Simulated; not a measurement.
# KI: energies, forces and stress near the listed structure, part 2 of 2

A set of self-consistent runs on KI under random distortions, further strains and shifts, swapped elements, distortions that keep the symmetry, to map its energy surface near the listed cell.

DFT PBE, scalar-relativistic, plane waves, PAW.

## Step 6: One element swapped, cell strained: K → Cs, first probe

The change: Cs takes all sites of K, and lengths are scaled by 1.072 as a first guess of the size; strain xx, yy, zz, yz, xz, xy = +4.0, +4.0, +4.0, +0.0, +0.0, +0.0 %.

The input, input.yaml:

```yaml
crystal:
  lattice:
    - [0.0, 3.9289286088, 3.9289286088]
    - [3.9289286088, 0.0, 3.9289286088]
    - [3.9289286088, 3.9289286088, 0.0]
  atoms:
    - { symbol: Cs, position: [0.0, 0.0, 0.0] }
    - { symbol: I, position: [0.5, 0.5, 0.5] }
basis:
  ecutwfc: 420
kpoints:
  mp_grid: { grid: [4, 4, 4] }
hamiltonian:
  xc: pbe
scf:
  occupations: { method: gaussian, width: 0.1 }
output:
  forces: true
  stress: true
  eigenvalues: true
```

Launch:

```console
> dft run input.yaml --threads 1 --pin off --max-ram 1331MiB --backend cpu --events-out ev --progress --plain --runs-dir out
```

What it wrote:

```text
[... 31 lines left out ...]
SCF 1 converged in 6 iterations: F = -13186.816870 eV  dr2 = 3.63e-9
SCF converged after 6 iterations
Free energy (F): -13186.816870 eV
Harris-Foulkes:  -13186.816870 eV  (|F-HF|=1.31e-9)
Internal energy: -13186.816870 eV  (E = F + TS)
E sigma→0 (E₀):  -13186.816870 eV
Fermi energy:    3.592914 eV
--- Per-component energies (eV) ---
  E_band       = -485.147603
  E_kinetic    = 331.041272
  E_local      = -2761.010657  (includes V_loc(G=0)·N_el)
  E_nonlocal   = -60.040266
  E_hartree    = 1349.472843
  E_xc         = -302.596341
  E_vxc        = -255.279287  (∫ρ·V_xc dr)
  E_paw        = -9883.811255  (= ΣΔE_a)
  E_vpaw       = -438.800823  (= ΣTr[D̂ρ^β])
  E_aug_tail   = -0.000006  (compensation charges beyond the density's cutoff)
  E_ewald      = -1859.872461
  E_smearing   = -0.000000  (= −TS)
  E_closure    = -0.000000  (closes the sum)
  Σ components = -13186.816870   (vs F -13186.816870, Δ=0.00e0)
--- Forces (eV/Å), atoms counted from 1 ---
  atom   1  Cs    -0.00000000     0.00000000    -0.00000000
  atom   2  I      0.00000000    -0.00000000    -0.00000000
  max |Σ_I F_I| component: 1.00e-28 eV/Å
--- Stress (GPa, compression-positive) ---
       -0.006169      -0.000000      -0.000000
        0.000000      -0.006169      -0.000000
       -0.000000      -0.000000      -0.006169
  P = ⅓ Tr σ = -0.0062 GPa (-0.062 kbar)
--- Band table (eV; the first three rows and the last of 8) ---
  k-point 0: bands = ["-40.8781", "-40.8781", "-40.8765", "-40.8765", "-40.8765", "-18.3232", "-8.5120", "-5.1209", "-5.1209", "-5.1209", "1.6576", "1.6576", "1.6576", "5.5253", "7.3343", "7.3343", "7.3343"]
  k-point 1: bands = ["-40.8781", "-40.8781", "-40.8765", "-40.8765", "-40.8765", "-18.3198", "-8.5294", "-5.1227", "-5.1227", "-5.1025", "1.2428", "1.4969", "1.4969", "6.5482", "7.3622", "7.8805", "7.8805"]
  k-point 2: bands = ["-40.8781", "-40.8781", "-40.8765", "-40.8765", "-40.8764", "-18.3165", "-8.5467", "-5.1244", "-5.1244", "-5.0843", "0.9190", "1.3509", "1.3509", "7.4859", "7.9570", "8.9700", "8.9700"]
  k-point 7: bands = ["-40.8781", "-40.8781", "-40.8764", "-40.8764", "-40.8764", "-18.3146", "-8.5015", "-5.2234", "-5.2234", "-5.1052", "1.2605", "1.4415", "1.4415", "7.3548", "7.3548", "8.2971", "8.4032"]
```

Wall time 3.5 s (1 thread of an x86-64 CPU, shared host); peak memory 0.38 GiB.

## Step 7: One element swapped, cell strained: K → Cs

input.yaml, as its differences from that of step 6:

```diff
@@ -11,3 +11,3 @@
 kpoints:
-  mp_grid: { grid: [4, 4, 4] }
+  mp_grid: { grid: [6, 6, 6] }
 hamiltonian:
@@ -15,3 +15,3 @@
 scf:
-  occupations: { method: gaussian, width: 0.1 }
+  occupations: { method: gaussian, width: 0.02 }
 output:
```

Launch:

```console
> dft run input.yaml --threads 1 --pin off --max-ram 1331MiB --backend cpu --events-out ev --progress --plain --runs-dir out
```

What it wrote:

```text
Warning: RAYON_NUM_THREADS=1 ignored (pool sized by the plan → 1); use --threads N
[... 2 set-up lines as earlier in the session ...]
Pseudopotential: Cs, paw, valence charge 9, recommended cutoff 420 eV (normal), Cs.paw
[... 6 set-up lines as earlier in the session ...]
Crystal: 2 atoms, lattice volume = 121.298 Å³
Basis set: ecut = 420 eV, 2421 PW (Γ), exchange–correlation on 80×80×80 points (8 copies of the dense FFT grid, shifted against one another)
Bands: 17, of which v1, the nominal top of the filled ones, is band 13 counted from 1 (12 counted from 0)
[... 1 set-up line as earlier in the session ...]
Space group: Fm-3m (ITA 225), of the structure as read, at distance tolerance 5.0e-5 Å
k-points: 16 of 216
Non-local potential: Cs, projectors of the file, l = 0: 3, l = 1: 2, l = 2: 2, l = 3: 2
[... 2 set-up lines as earlier in the session ...]
PAW one-centre angular grid: Cs, 194 points (default); XC on 64 Gauss nodes
[... 4 set-up lines as earlier in the session ...]
SCF iter   1: F=—  HF=-13186.816183 eV  |F-HF|=—  |Δ(HF+E_count)|=         —  Δρ=2.71e-4  dr2=1.10e-4  ethr=1.77e-3  ⟨swp⟩=8.6  Hψ=1642  notcnv=0
preconditioner: auto → none  [insulator: Δε(μ)=3.875 eV  Ē_g=10.727 eV  σ=0.020 eV  W_gap=1.00  n_scr=14 (ndim 8)  ℏωp=12.6 eV  f_vac=0.199  D(μ)=0.00/eV (n_scr^D=0)  ε∞_Penn≈2.4]
SCF iter   2: F=—  HF=-13186.816906 eV  |F-HF|=—  |Δ(HF+E_count)|=   7.23e-4  Δρ=1.66e-4  dr2=6.36e-5  ethr=4.25e-7  ⟨swp⟩=3.1  Hψ=777  notcnv=0
SCF iter   3: F=—  HF=-13186.817013 eV  |F-HF|=—  |Δ(HF+E_count)|=   1.06e-4  Δρ=9.78e-5  dr2=2.10e-5  ethr=2.44e-7  ⟨swp⟩=2.4  Hψ=493  notcnv=0
SCF iter   4: F=—  HF=-13186.817016 eV  |F-HF|=—  |Δ(HF+E_count)|=   3.21e-6  Δρ=2.92e-5  dr2=3.31e-6  ethr=8.08e-8  ⟨swp⟩=2.9  Hψ=473  notcnv=0
iter 5 did not close the SCF: its close was put off for the readings that it lacked (scf_convergence_deferred on its scf_iter line)
SCF iter   5: F=-13186.817015 eV  HF=-13186.817015 eV  |F-HF|=7.59e-9  |Δ(HF+E_count)|=   1.10e-6  Δρ=3.97e-6  dr2=4.84e-8  ethr=1.27e-8  ⟨swp⟩=2.0  Hψ=384  notcnv=0
SCF iter   6: F=-13186.817015 eV  HF=-13186.817015 eV  |F-HF|=7.09e-11  |Δ(HF+E_count)|=   1.35e-8  Δρ=1.01e-6  dr2=1.68e-9  ethr=1.86e-10  ⟨swp⟩=4.1  Hψ=1334  notcnv=0
SCF 1 converged in 6 iterations: F = -13186.817015 eV  dr2 = 1.68e-9
SCF converged after 6 iterations
Free energy (F): -13186.817015 eV
Harris-Foulkes:  -13186.817015 eV  (|F-HF|=7.09e-11)
Internal energy: -13186.817015 eV  (E = F + TS)
E sigma→0 (E₀):  -13186.817015 eV
Fermi energy:    3.591383 eV
--- Per-component energies (eV) ---
  E_band       = -485.152970
  E_kinetic    = 331.039839
  E_local      = -2761.002914  (includes V_loc(G=0)·N_el)
  E_nonlocal   = -60.040919
  E_hartree    = 1349.465757
  E_xc         = -302.595800
  E_vxc        = -255.278563  (∫ρ·V_xc dr)
  E_paw        = -9883.810512  (= ΣΔE_a)
  E_vpaw       = -438.799277  (= ΣTr[D̂ρ^β])
  E_aug_tail   = -0.000006  (compensation charges beyond the density's cutoff)
  E_ewald      = -1859.872461
  E_smearing   = -0.000000  (= −TS)
  E_closure    = -0.000000  (closes the sum)
  Σ components = -13186.817015   (vs F -13186.817015, Δ=0.00e0)
--- Forces (eV/Å), atoms counted from 1 ---
  atom   1  Cs    -0.00000000     0.00000000     0.00000000
  atom   2  I      0.00000000    -0.00000000    -0.00000000
  max |Σ_I F_I| component: 7.83e-29 eV/Å
--- Stress (GPa, compression-positive) ---
       -0.007130       0.000000      -0.000000
        0.000000      -0.007130       0.000000
       -0.000000       0.000000      -0.007130
  P = ⅓ Tr σ = -0.0071 GPa (-0.071 kbar)
--- Band table (eV; the first three rows and the last of 16) ---
  k-point 0: bands = ["-40.8785", "-40.8785", "-40.8769", "-40.8769", "-40.8769", "-18.3231", "-8.5122", "-5.1208", "-5.1208", "-5.1208", "1.6574", "1.6574", "1.6574", "5.5252", "7.3343", "7.3343", "7.3343"]
  k-point 1: bands = ["-40.8785", "-40.8785", "-40.8768", "-40.8768", "-40.8768", "-18.3214", "-8.5210", "-5.1217", "-5.1217", "-5.1116", "1.4343", "1.5750", "1.5750", "6.0378", "7.3006", "7.5822", "7.5822"]
  k-point 2: bands = ["-40.8785", "-40.8785", "-40.8768", "-40.8768", "-40.8768", "-18.3181", "-8.5384", "-5.1235", "-5.1235", "-5.0934", "1.0726", "1.4221", "1.4221", "7.0383", "7.5649", "8.2741", "8.2741"]
  k-point 15: bands = ["-40.8785", "-40.8785", "-40.8768", "-40.8768", "-40.8768", "-18.3145", "-8.4971", "-5.2451", "-5.2015", "-5.1240", "1.3320", "1.3998", "1.4942", "6.7273", "8.0228", "8.1219", "8.6393"]
```

It took 5.9 s on 1 thread of an x86-64 CPU, shared host; peak memory 0.4 GiB.

## Step 8: A change within a subgroup

The change: strain xx, yy, zz, yz, xz, xy = -2.7, +6.3, -2.7, +0.0, +0.0, +0.0 %.

The input, input.yaml:

```yaml
crystal:
  lattice:
    - [0.0, 3.746878614, 3.429669114]
    - [3.429669114, 0.0, 3.429669114]
    - [3.429669114, 3.746878614, 0.0]
  atoms:
    - { symbol: K, position: [0.0, 0.0, 0.0] }
    - { symbol: I, position: [0.5, 0.5, 0.5] }
basis:
  ecutwfc: 420
kpoints:
  mp_grid: { grid: [6, 6, 6] }
hamiltonian:
  xc: pbe
scf:
  occupations: { method: gaussian, width: 0.02 }
output:
  forces: true
  stress: true
  eigenvalues: true
```

Launch:

```console
> dft run input.yaml --threads 1 --pin off --max-ram 1331MiB --backend cpu --events-out ev --progress --plain --runs-dir out
```

What it wrote:

```text
Warning: RAYON_NUM_THREADS=1 ignored (pool sized by the plan → 1); use --threads N
[... 9 set-up lines as earlier in the session ...]
Crystal: 2 atoms, lattice volume = 88.146 Å³
Basis set: ecut = 420 eV, 1769 PW (Γ), exchange–correlation on 72×72×72 points (8 copies of the dense FFT grid, shifted against one another)
Bands: 17, of which v1, the nominal top of the filled ones, is band 13 counted from 1 (12 counted from 0)
Symmetry: 16 space group operations
Space group: I4/mmm (ITA 139), of the structure as read, at distance tolerance 4.5e-5 Å
k-points: 30 of 216
[... 8 set-up lines as earlier in the session ...]
SCF iter   1: F=—  HF=-9053.656080 eV  |F-HF|=—  |Δ(HF+E_count)|=         —  Δρ=2.68e-4  dr2=4.87e-5  ethr=1.77e-3  ⟨swp⟩=7.7  Hψ=3121  notcnv=0
preconditioner: auto → none  [insulator: Δε(μ)=3.942 eV  Ē_g=13.749 eV  σ=0.020 eV  W_gap=1.00  n_scr=14 (ndim 8)  ℏωp=14.8 eV  f_vac=0.152  D(μ)=0.00/eV (n_scr^D=0)  ε∞_Penn≈2.2]
SCF iter   2: F=—  HF=-9053.655370 eV  |F-HF|=—  |Δ(HF+E_count)|=   7.10e-4  Δρ=3.10e-4  dr2=1.59e-4  ethr=1.87e-7  ⟨swp⟩=3.4  Hψ=1593  notcnv=0
SCF iter   3: F=—  HF=-9053.655320 eV  |F-HF|=—  |Δ(HF+E_count)|=   5.03e-5  Δρ=1.58e-4  dr2=3.68e-5  ethr=1.87e-7  ⟨swp⟩=2.0  Hψ=900  notcnv=0
SCF iter   4: F=—  HF=-9053.655318 eV  |F-HF|=—  |Δ(HF+E_count)|=   1.69e-6  Δρ=1.93e-5  dr2=4.29e-7  ethr=1.42e-7  ⟨swp⟩=2.0  Hψ=900  notcnv=0
iter 5 did not close the SCF: its close was put off for the readings that it lacked (scf_convergence_deferred on its scf_iter line)
SCF iter   5: F=-9053.655319 eV  HF=-9053.655319 eV  |F-HF|=9.19e-8  |Δ(HF+E_count)|=   1.14e-6  Δρ=7.32e-6  dr2=7.80e-8  ethr=1.65e-9  ⟨swp⟩=2.1  Hψ=904  notcnv=0
SCF iter   6: F=-9053.655319 eV  HF=-9053.655319 eV  |F-HF|=2.80e-8  |Δ(HF+E_count)|=   2.94e-8  Δρ=3.69e-6  dr2=2.15e-8  ethr=3.00e-10  ⟨swp⟩=3.9  Hψ=2266  notcnv=0
SCF 1 converged in 6 iterations: F = -9053.655319 eV  dr2 = 2.15e-8
SCF converged after 6 iterations
Free energy (F): -9053.655319 eV
Harris-Foulkes:  -9053.655319 eV  (|F-HF|=2.80e-8)
Internal energy: -9053.655319 eV  (E = F + TS)
E sigma→0 (E₀):  -9053.655319 eV
Fermi energy:    4.252843 eV
--- Per-component energies (eV) ---
  E_band       = -521.413915
  E_kinetic    = 443.298157
  E_local      = -2839.792352  (includes V_loc(G=0)·N_el)
  E_nonlocal   = -77.361322
  E_hartree    = 1346.742502
  E_xc         = -263.552373
  E_vxc        = -293.894261  (∫ρ·V_xc dr)
  E_paw        = -5599.066181  (= ΣΔE_a)
  E_vpaw       = -447.139903  (= ΣTr[D̂ρ^β])
  E_aug_tail   = 0.000002  (compensation charges beyond the density's cutoff)
  E_ewald      = -2063.923752
  E_smearing   = -0.000000  (= −TS)
  E_closure    = -0.000000  (closes the sum)
  Σ components = -9053.655319   (vs F -9053.655319, Δ=0.00e0)
--- Forces (eV/Å), atoms counted from 1 ---
  atom   1  K     -0.00000000     0.00000000     0.00000000
  atom   2  I      0.00000000     0.00000000     0.00000000
  max |Σ_I F_I| component: 4.26e-29 eV/Å
--- Stress (GPa, compression-positive) ---
        1.545912       0.000000       0.000000
        0.000000      -0.493024       0.000000
        0.000000       0.000000       1.545912
  P = ⅓ Tr σ = 0.8663 GPa (8.663 kbar)
--- Band table (eV; the first three rows and the last of 30) ---
  k-point 0: bands = ["-40.4672", "-40.4662", "-40.4637", "-40.4637", "-40.4634", "-26.2086", "-9.7031", "-9.7002", "-9.7002", "-8.2424", "2.2514", "2.2794", "2.2794", "6.2262", "8.4429", "8.9688", "8.9688"]
  k-point 1: bands = ["-40.4672", "-40.4661", "-40.4637", "-40.4637", "-40.4634", "-26.2081", "-9.7471", "-9.7045", "-9.6993", "-8.1622", "1.8499", "2.1629", "2.1890", "6.8383", "8.6303", "8.9926", "9.2455"]
  k-point 2: bands = ["-40.4672", "-40.4661", "-40.4637", "-40.4637", "-40.4634", "-26.2070", "-9.8291", "-9.7081", "-9.6975", "-8.0103", "1.2046", "1.9869", "2.0205", "7.6073", "9.2619", "9.6053", "9.9600"]
  k-point 29: bands = ["-40.4672", "-40.4662", "-40.4637", "-40.4637", "-40.4634", "-26.2065", "-9.7435", "-9.7135", "-9.7135", "-8.1219", "1.2318", "1.9975", "1.9975", "7.2514", "8.0782", "10.2592", "10.7996"]
```

It took 6.6 s on 1 thread of an x86-64 CPU, shared host; peak memory 0.38 GiB.

## Step 9: Random moves and strain, cell strained

The change: strain xx, yy, zz, yz, xz, xy = -2.9, -2.7, -3.2, +0.5, +0.3, +0.5 %; atoms moved by 0.03 Å root mean square, at most 0.03 Å.

The input, input.yaml:

```yaml
crystal:
  lattice:
    - [0.0268923165, 3.444542715, 3.4284355215]
    - [3.4324535085, 0.033624207, 3.421703631]
    - [3.440806692, 3.446164008, 0.0252710235]
  atoms:
    - { symbol: K, position: [0.0066093544, -0.0043026769, -0.0031025237] }
    - { symbol: I, position: [0.4933906456, 0.5043026769, 0.5031025237] }
basis:
  ecutwfc: 420
kpoints:
  mp_grid: { grid: [6, 6, 6] }
hamiltonian:
  xc: pbe
scf:
  occupations: { method: gaussian, width: 0.02 }
output:
  forces: true
  stress: true
  eigenvalues: true
```

Launch:

```console
> dft run input.yaml --threads 1 --pin off --max-ram 1331MiB --backend cpu --events-out ev --progress --plain --runs-dir out
```

What it wrote:

```text
Warning: RAYON_NUM_THREADS=1 ignored (pool sized by the plan → 1); use --threads N
[... 9 set-up lines as earlier in the session ...]
Crystal: 2 atoms, lattice volume = 80.096 Å³
Basis set: ecut = 420 eV, 1519 PW (Γ), exchange–correlation on 72×72×72 points (8 copies of the dense FFT grid, shifted against one another)
Bands: 17, of which v1, the nominal top of the filled ones, is band 13 counted from 1 (12 counted from 0)
Symmetry: 1 space group operations
Space group: P1 (ITA 1), of the structure as read, at distance tolerance 4.3e-5 Å
k-points: 112 of 216 (time reversal used)
[... 8 set-up lines as earlier in the session ...]
SCF iter   1: F=—  HF=-9053.621218 eV  |F-HF|=—  |Δ(HF+E_count)|=         —  Δρ=2.77e-4  dr2=6.74e-5  ethr=1.77e-3  ⟨swp⟩=7.6  Hψ=11701  notcnv=0
preconditioner: auto → none  [insulator: Δε(μ)=4.192 eV  Ē_g=13.901 eV  σ=0.020 eV  W_gap=1.00  n_scr=14 (ndim 8)  ℏωp=15.5 eV  f_vac=0.103  D(μ)=0.00/eV (n_scr^D=0)  ε∞_Penn≈2.2]
SCF iter   2: F=—  HF=-9053.620550 eV  |F-HF|=—  |Δ(HF+E_count)|=   6.69e-4  Δρ=3.25e-4  dr2=1.72e-4  ethr=2.59e-7  ⟨swp⟩=3.0  Hψ=5258  notcnv=0
SCF iter   3: F=—  HF=-9053.620500 eV  |F-HF|=—  |Δ(HF+E_count)|=   5.02e-5  Δρ=1.65e-4  dr2=4.19e-5  ethr=2.59e-7  ⟨swp⟩=2.0  Hψ=3360  notcnv=0
SCF iter   4: F=—  HF=-9053.620500 eV  |F-HF|=—  |Δ(HF+E_count)|=   1.24e-7  Δρ=1.92e-5  dr2=2.42e-7  ethr=1.61e-7  ⟨swp⟩=2.0  Hψ=3360  notcnv=0
SCF iter   5: F=—  HF=-9053.620501 eV  |F-HF|=—  |Δ(HF+E_count)|=   1.20e-6  Δρ=1.02e-5  dr2=1.37e-7  ethr=9.31e-10  ⟨swp⟩=2.3  Hψ=3400  notcnv=0
SCF iter   6: F=-9053.620501 eV  HF=-9053.620501 eV  |F-HF|=8.22e-8  |Δ(HF+E_count)|=   3.30e-8  Δρ=6.51e-6  dr2=6.45e-8  ethr=3.85e-10  ⟨swp⟩=5.7  Hψ=8070  notcnv=0
SCF 1 converged in 6 iterations: F = -9053.620501 eV  dr2 = 6.45e-8
SCF converged after 6 iterations
Free energy (F): -9053.620501 eV
Harris-Foulkes:  -9053.620501 eV  (|F-HF|=8.22e-8)
Internal energy: -9053.620501 eV  (E = F + TS)
E sigma→0 (E₀):  -9053.620501 eV
Fermi energy:    5.181930 eV
--- Per-component energies (eV) ---
  E_band       = -501.153146
  E_kinetic    = 444.231057
  E_local      = -2717.332579  (includes V_loc(G=0)·N_el)
  E_nonlocal   = -77.236326
  E_hartree    = 1295.456203
  E_xc         = -263.959718
  E_vxc        = -294.459220  (∫ρ·V_xc dr)
  E_paw        = -5599.146594  (= ΣΔE_a)
  E_vpaw       = -447.254151  (= ΣTr[D̂ρ^β])
  E_aug_tail   = -0.000004  (compensation charges beyond the density's cutoff)
  E_ewald      = -2135.632540
  E_smearing   = -0.000000  (= −TS)
  E_closure    = -0.000000  (closes the sum)
  Σ components = -9053.620501   (vs F -9053.620501, Δ=0.00e0)
--- Forces (eV/Å), atoms counted from 1 ---
  atom   1  K      0.08227151    -0.03724073    -0.02674954
  atom   2  I     -0.08224750     0.03722839     0.02674169
  max |Σ_I F_I| component: 2.40e-5 eV/Å
--- Stress (GPa, compression-positive) ---
        2.210410      -0.023148      -0.011835
       -0.023148       2.100276      -0.030972
       -0.011835      -0.030972       2.292782
  P = ⅓ Tr σ = 2.2012 GPa (22.012 kbar)
--- Band table (eV; the first three rows and the last of 112) ---
  k-point 0: bands = ["-39.7389", "-39.7389", "-39.7357", "-39.7347", "-39.7344", "-25.2710", "-8.7737", "-8.7731", "-8.7721", "-7.5898", "3.0462", "3.0795", "3.0865", "7.2773", "9.4548", "9.5548", "9.5686"]
  k-point 1: bands = ["-39.7389", "-39.7389", "-39.7357", "-39.7347", "-39.7344", "-25.2701", "-8.8502", "-8.7739", "-8.7730", "-7.4700", "2.5784", "2.9362", "2.9682", "7.9458", "9.4863", "9.7983", "9.8787"]
  k-point 2: bands = ["-39.7389", "-39.7389", "-39.7357", "-39.7346", "-39.7344", "-25.2683", "-8.9745", "-8.7757", "-8.7739", "-7.2560", "1.8291", "2.7246", "2.7545", "8.5626", "10.3571", "10.5907", "10.6627"]
  k-point 111: bands = ["-39.7389", "-39.7389", "-39.7357", "-39.7346", "-39.7344", "-25.2676", "-9.0289", "-8.7755", "-8.7749", "-7.1581", "1.5143", "2.6687", "2.6743", "8.7061", "10.9844", "11.4665", "11.4729"]
```

Run time: 28 s. Hardware: 1 thread of an x86-64 CPU, shared host; peak memory 0.48 GiB.

Sizes of the forces (eV/Å): K1 0.09, I2 0.09.

## Step 10: All points side by side

What follows sums up all 2 parts.

```
step                                               case  energy (meV/atom)  pressure (GPa)  largest force (eV/Å)  gap on the mesh (eV)
   2                         a change within a subgroup               +0.0             2.4                  0.25                  4.14
   4  substitution of an element, cell strained: K → Na                n/a            -0.2                  0.00                  3.54
   5                    a change within the space group              -54.9            -0.1                  0.00                  3.84
   7         one element swapped, cell strained: K → Cs                n/a             0.0                  0.00                  3.87
   8                         a change within a subgroup              -33.7             0.9                  0.00                  3.95
   9             random moves and strain, cell strained              -16.3             2.2                  0.09                  4.19
```

Energies are counted from step 2, with the smearing taken to zero. Other atoms or functionals have another zero of energy (n/a). 

In words: Among the distorted cells of the listed formula and level the largest force, 0.25 eV/Å, comes in step 2, shared by 2 atoms. Among the distorted cells of the listed formula and level the gap runs from 3.84 eV to 4.19 eV. Spin-orbit coupling is left out, which matters for the bands of I.

These are semilocal Kohn-Sham gaps, which aren't the measured quantity. Such gaps usually fall short of the measured ones; spin-orbit coupling, left out here, narrows gaps with I, so the two errors partly cancel.
